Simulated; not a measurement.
# NaCl: restoring forces

Aim: deform NaCl (atom 1 (Na) moved by (0.200, 0.000, 0.000) Å) and compute stress, forces and field gradients with LAPW, PAW and all-electron datasets made for the crystal.

Computed with an electronic-structure code (DFT PBE, scalar-relativistic, unless a step's input says otherwise).

### 1 The starting structure

The structure is cubic, space group Pm-3m (No. 221). Conventional cell: a = 2.860 Å, b = 2.860 Å, c = 2.860 Å, α = 90.00°, β = 90.00°, γ = 90.00°. Na (site symmetry m-3m) is surrounded by 8 Cl at 2.48 Å. Around Cl (site symmetry m-3m) lie 8 Na at 2.48 Å.

Structure file:

```xyz
2
Lattice="2.8600 0.0000 0.0000 0.0000 2.8600 0.0000 0.0000 0.0000 2.8600" Properties=species:S:1:pos:R:3 pbc="T T T"
Na    0.0000    0.0000    0.0000
Cl    1.4300    1.4300    1.4300
```

Atoms are numbered in the order of the input: Na1, Cl2.

### 2 After the deformation

Space group Pm-3m before, P4mm after.

### 3 All-electron LAPW

Contents of input.yaml:

```yaml
crystal:
  lattice:
    - [2.86, 0.0, 0.0]
    - [0.0, 2.86, 0.0]
    - [0.0, 0.0, 2.86]
  atoms:
    - { symbol: Na, position: [0.0699300699, 0.0, 0.0] }
    - { symbol: Cl, position: [0.5, 0.5, 0.5] }
kpoints:
  mp_grid: { grid: [9, 9, 9] }
scf:
  occupations: { method: fermi_dirac, width: 0.03 }
hamiltonian:
  xc: pbe
  pseudopotentials: { kind: all_electron, lapw: { basis_error: 0.0005 } }
output:
  forces: true
  stress: true
  eigenvalues: true
```

The run is started by

```
$ dft run input.yaml --threads 1 --pin off --max-ram 2048MiB --backend cpu --events-out ev --progress --plain --runs-dir out
```

Log (excerpt; [...] marks lines left out):

```text
LAPW: plane waves up to 8.236 Å⁻¹, error target 5.0e-4 eV per atom; small_component_spin mean_spin; Na in spheres of 1.209 Å, 9 of its electrons in bands, Dirac shells []; Cl in spheres of 1.158 Å, 15 of its electrons in bands, Dirac shells []
[...]
Pseudopotentials: kind: all_electron
Pseudopotential: Na, LAPW, valence charge 9, Koelling and Harmon's equation, gaussian nucleus
Pseudopotential: Cl, LAPW, valence charge 15, Koelling and Harmon's equation, gaussian nucleus
Functional definition: PBE
[...]
Crystal: 2 atoms, lattice volume = 23.394 Å³
Basis set: ecut = 258.4279989150675 eV, 251 PW (Γ), exchange–correlation at level 2
Bands: 16, of which v1, the nominal top of the filled ones, is band 12 counted from 1 (11 counted from 0)
Symmetry: 8 space group operations
Space group: P4mm (ITA 99), of the structure as read, at distance tolerance 2.9e-5 Å
k-points: 75 of 729 (time reversal used)
[...]
SCF iter   1: F=—  HF=-16979.338524 eV  |F-HF|=—  |Δ(HF+E_count)|=         —  Δρ=4.00e-2  dr2=5.58e-1  ethr=2.33e-3  ⟨swp⟩=2.0  Hψ=8120  notcnv=0
[...]
the basis was enlarged: its passes take 996.5 KiB over the memory plan, 1 of 1 planned eigensolver slots
[...]
SCF iter   6: F=-16979.022410 eV  HF=-16979.022410 eV  |F-HF|=1.27e-7  |Δ(HF+E_count)|=   6.70e-6  Δρ=1.98e-5  dr2=5.13e-8  ethr=6.17e-9  ⟨swp⟩=3.0  Hψ=3732  notcnv=0
[...]
SCF converged after 6 iterations
Free energy (F): -16979.022410 eV
[...]
E sigma→0 (E₀):  -16979.022410 eV
Fermi energy:    12.953697 eV
[...]
--- Forces (eV/Å), atoms counted from 1 ---
  atom   1  Na    -1.52629477     0.00000000     0.00000000
  atom   2  Cl     1.52625332    -0.00000000     0.00000000
[...]
--- Stress (GPa, compression-positive) ---
       64.727757       0.000000       0.000000
        0.000000      69.053453       0.000000
        0.000000       0.000000      69.053453
  P = ⅓ Tr σ = 67.6116 GPa (676.116 kbar)
--- Band table (eV; the first three rows and the last of 75) ---
  k-point 0: bands = ["-234.2791", "-173.1595", "-173.1589", "-173.1589", "-40.2083", "-12.0656", "-12.0602", "-12.0602", "-6.2506", "9.3937", "9.4188", "9.4188", "17.2286", "17.4342", "18.0362", "27.6659"]
[...]
```

Wall time 15 s (1 thread of Intel Xeon Platinum 8488C (Sapphire Rapids), shared host); peak memory 0.33 GiB.

Read from it: pressure 67.61 GPa; gap on the k mesh 4.65 eV (an odd mesh misses the zone boundary); largest force 1.526 eV/Å.

### 4 Frozen-core PAW

Changes to input.yaml since step 3:

```diff
@@ -14,3 +14,3 @@
   xc: pbe
-  pseudopotentials: { kind: all_electron, lapw: { basis_error: 0.0005 } }
+  pseudopotentials: { kind: paw }
 output:
@@ -19 +19,2 @@
   eigenvalues: true
+  efg: { contact_densities: true }
```

The run is started by

```
$ dft run input.yaml --threads 1 --pin off --max-ram 2048MiB --backend cpu --events-out ev --progress --plain --runs-dir out
```

Log (excerpt; [...] marks lines left out):

```text
[...]
Pseudopotentials: kind: paw
Pseudopotential: Na, paw, valence charge 9, recommended cutoff 420 eV (normal)
Pseudopotential: Cl, paw, valence charge 7, recommended cutoff 420 eV (normal)
Functional definition: PBE
[...]
Crystal: 2 atoms, lattice volume = 23.394 Å³
Basis set: ecut = 420 eV, 461 PW (Γ), exchange–correlation on 40×40×40 points (8 copies of the dense FFT grid, shifted against one another)
Bands: 12, of which v1, the nominal top of the filled ones, is band 8 counted from 1 (7 counted from 0)
Symmetry: 8 space group operations
Space group: P4mm (ITA 99), of the structure as read, at distance tolerance 2.9e-5 Å
k-points: 75 of 729 (time reversal used)
[...]
SCF iter   1: F=—  HF=-2566.832574 eV  |F-HF|=—  |Δ(HF+E_count)|=         —  Δρ=1.25e-3  dr2=2.48e-4  ethr=1.77e-3  ⟨swp⟩=7.0  Hψ=5813  notcnv=0
[...]
Fermi energy:    12.584371 eV
[...]
--- Forces (eV/Å), atoms counted from 1 ---
  atom   1  Na    -1.52250455     0.00000000     0.00000000
  atom   2  Cl     1.52251295    -0.00000000     0.00000000
[...]
--- Stress (GPa, compression-positive) ---
       64.707475       0.000000       0.000000
        0.000000      69.020753       0.000000
        0.000000       0.000000      69.020753
  P = ⅓ Tr σ = 67.5830 GPa (675.830 kbar)
--- PAW observables at the nuclei: V_zz in 10²¹ V/m², potentials from the cell's mean, atoms counted from 1 ---
  atom   1  Na V_zz =    +0.389054   η = 0.0000   by run symmetry: allowed
            electrostatic potential = -983.234741 V   contact ρ = 5905.797156 e/Å³
  atom   2  Cl V_zz =    +0.199120   η = 0.0000   by run symmetry: allowed
            electrostatic potential = -1780.984813 V   contact ρ = 24092.552754 e/Å³
--- Band table (eV; the first three rows and the last of 75) ---
  k-point 0: bands = ["-40.5566", "-12.4113", "-12.4056", "-12.4056", "-6.6170", "9.0244", "9.0495", "9.0495", "16.8573", "17.0631", "17.6718", "27.2898"]
[...]
```

Wall time 3.2 s (1 thread of Intel Xeon Platinum 8488C (Sapphire Rapids), shared host); peak memory 0.38 GiB.

Read from it: pressure 67.58 GPa; gap on the k mesh 4.65 eV (an odd mesh misses the zone boundary); largest force 1.523 eV/Å; Vzz Na1 0.39 (η = 0.00), Cl2 0.20 (η = 0.00) (10²¹ V/m²).

### 5 Datasets made for this crystal

Changes to input.yaml since step 4:

```diff
@@ -14,3 +14,3 @@
   xc: pbe
-  pseudopotentials: { kind: paw }
+  pseudopotentials: { kind: all_electron, datasets: crystal }
 output:
```

The run is started by

```
$ dft run input.yaml --threads 1 --pin off --max-ram 2048MiB --backend cpu --events-out ev --progress --plain --runs-dir out
```

Log (excerpt; [...] marks lines left out):

```text
[...]
Pseudopotentials: kind: all_electron
Pseudopotential: Na, paw, valence charge 9, recommended cutoff 320 eV (normal), Koelling and Harmon's equation, gaussian nucleus
Pseudopotential: Cl, paw, valence charge 7, recommended cutoff 320 eV (normal), Koelling and Harmon's equation, gaussian nucleus
Functional definition: PBE
[...]
Crystal: 2 atoms, lattice volume = 23.394 Å³
Basis set: ecut = 320 eV, 305 PW (Γ), exchange–correlation on 36×36×36 points (8 copies of the dense FFT grid, shifted against one another)
Bands: 12, of which v1, the nominal top of the filled ones, is band 8 counted from 1 (7 counted from 0)
Symmetry: 8 space group operations
Space group: P4mm (ITA 99), of the structure as read, at distance tolerance 2.9e-5 Å
k-points: 75 of 729 (time reversal used)
[...]
--- Forces (eV/Å), atoms counted from 1 ---
  atom   1  Na    -1.52629150     0.00000000     0.00000000
  atom   2  Cl     1.52629647     0.00000000     0.00000000
[...]
--- Stress (GPa, compression-positive) ---
       64.728322       0.000000       0.000000
        0.000000      69.053736       0.000000
        0.000000       0.000000      69.053736
  P = ⅓ Tr σ = 67.6119 GPa (676.119 kbar)
--- PAW observables at the nuclei: V_zz in 10²¹ V/m², potentials from the cell's mean, atoms counted from 1 ---
  atom   1  Na V_zz =    +0.400212   η = 0.0000   by run symmetry: allowed
            electrostatic potential = -983.084440 V   contact ρ = 5908.613450 e/Å³
  atom   2  Cl V_zz =    +0.197763   η = 0.0000   by run symmetry: allowed
            electrostatic potential = -1780.640515 V   contact ρ = 24117.417628 e/Å³
--- Band table (eV; the first three rows and the last of 75) ---
  k-point 0: bands = ["-40.2081", "-12.0655", "-12.0601", "-12.0601", "-6.2504", "9.3938", "9.4189", "9.4189", "17.2289", "17.4344"]
[...]
```

It took 18 s on 1 thread of Intel Xeon Platinum 8488C (Sapphire Rapids), shared host; peak memory 0.52 GiB.

Result: pressure 67.61 GPa; gap on the k mesh 4.65 eV (an odd mesh misses the zone boundary); largest force 1.526 eV/Å; Vzz Na1 0.40 (η = 0.00), Cl2 0.20 (η = 0.00) (10²¹ V/m²).

### 6 Side by side

Stress (GPa, compression positive):

```
          method     xx     yy     zz    yz    xz    xy
            LAPW  64.73  69.05  69.05  0.00  0.00  0.00
             PAW  64.71  69.02  69.02  0.00  0.00  0.00
crystal datasets  64.73  69.05  69.05  0.00  0.00  0.00
```

Forces (eV/Å):

```
atom  LAPW x  LAPW y  LAPW z   PAW x  PAW y  PAW z  crystal datasets x  crystal datasets y  crystal datasets z
 Na1  -1.526   0.000   0.000  -1.523  0.000  0.000              -1.526               0.000               0.000
 Cl2   1.526   0.000   0.000   1.523  0.000  0.000               1.526               0.000               0.000
```

```
          method  pressure (GPa)  gap on the k mesh (eV)  largest force (eV/Å)  Vzz Na1 (10²¹ V/m²)  Vzz Cl2 (10²¹ V/m²)  SCF cycles, by the record's count   time
            LAPW           67.61                    4.65                 1.526                    –                    –                                  6   15 s
             PAW           67.58                    4.65                 1.523                 0.39                 0.20                                  6  3.2 s
crystal datasets           67.61                    4.65                 1.526                 0.40                 0.20                                 12   18 s
```

### 7 Outcome

| quantity | value |
| --- | --- |
| pressure | LAPW 67.61, PAW 67.58, crystal datasets 67.61 GPa |
| largest shear or deviatoric stress (LAPW) | 2.88 GPa |
| force on Na1 along the move | -1.526 eV/Å |

The force on Na1 points against the move, a stiffness of 7.63 eV/Å² with all periodic images moving together. No run of the undeformed cell stands beside it, so pressure and stress hold what the given cell had before the change, as far as its symmetry allows. PAW: stress within 0.04 GPa of LAPW, forces within 4 meV/Å. Crystal datasets: stress within 0.01 GPa of LAPW, forces within 1 meV/Å.
